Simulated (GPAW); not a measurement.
Set up this calculation in GPAW 26.7.0, as an ASE script.

* Task: single point
* Functional: PBE
* Potentials or basis: GPAW PAW data sets (gpaw-data 1.2.1)
* Cutoff: 600 eV
* Basis: pw
* k mesh: 9 × 9 × 7
* Occupations: fermi-dirac, width 0.05 eV
* Spin: no spin polarisation
* Maxiter: 150

TiPd:

```xyz
2
Lattice="2.7021 0.0000 0.0000 0.0000 2.8147 0.0000 0.0000 0.0000 3.8658" Properties=species:S:1:pos:R:3 pbc="T T T"
Pd    1.3511    1.4074    1.9329
Ti    0.0000    0.0000    0.0000
```

The cell comes from a database or a generator and needn't be the stable form of this composition.

The cell isn't the ideal one: strain = -0.04.

These files were run (other wordings do the same):

run.py

```python
from ase import Atoms
from ase.dft.bandgap import bandgap
from ase.io import write
from ase.units import GPa
from gpaw import GPAW, PW

atoms = Atoms(['Pd', 'Ti'],
              cell=[[2.7021206784, 0.0, 0.0],
                    [0.0, 2.81470904, 0.0],
                    [0.0, 0.0, 3.86576424]],
              scaled_positions=[[0.5, 0.5, 0.5],
                                [0.0, 0.0, 0.0]],
              pbc=True)

calc = GPAW(mode=PW(600),
            xc='PBE',
            kpts={'size': (9, 9, 7), 'gamma': True},
            occupations={'name': 'fermi-dirac', 'width': 0.05},
            nbands=27,
            convergence={'density': 1e-05, 'energy': 1e-05},
            maxiter=150,
            txt='gpaw.txt')
atoms.calc = calc
energy = atoms.get_potential_energy()
forces = atoms.get_forces()
stress = atoms.get_stress()
calc.write('gs.gpw')
write('result.traj', atoms)
print(f'Energy: {energy:.6f} eV')
print('Forces (eV/A):')
print(forces.round(4))
print('Stress (GPa):', (stress / GPa).round(3))
print('Fermi level:', round(calc.get_fermi_level(), 4), 'eV')
print(f'Gap: {bandgap(calc)[0]:.4f} eV, direct: {bandgap(calc, direct=True)[0]:.4f} eV')
```

Potentials or basis: GPAW PAW data sets (gpaw-data 1.2.1), pw.

Command:

```sh
$ OMP_NUM_THREADS=1 python run.py
```

Results of the run:

```yaml
Pressure: 10.6 GPa
Band_gap_on_the_k_mesh: none (metal or under the smearing width)
```

Caveat: the density grid can change from cell to cell, which puts small steps into energies and stress.

It took 55 s on 1 thread of Arm Neoverse V1, with other jobs on the host, peak memory 0.19 GiB.
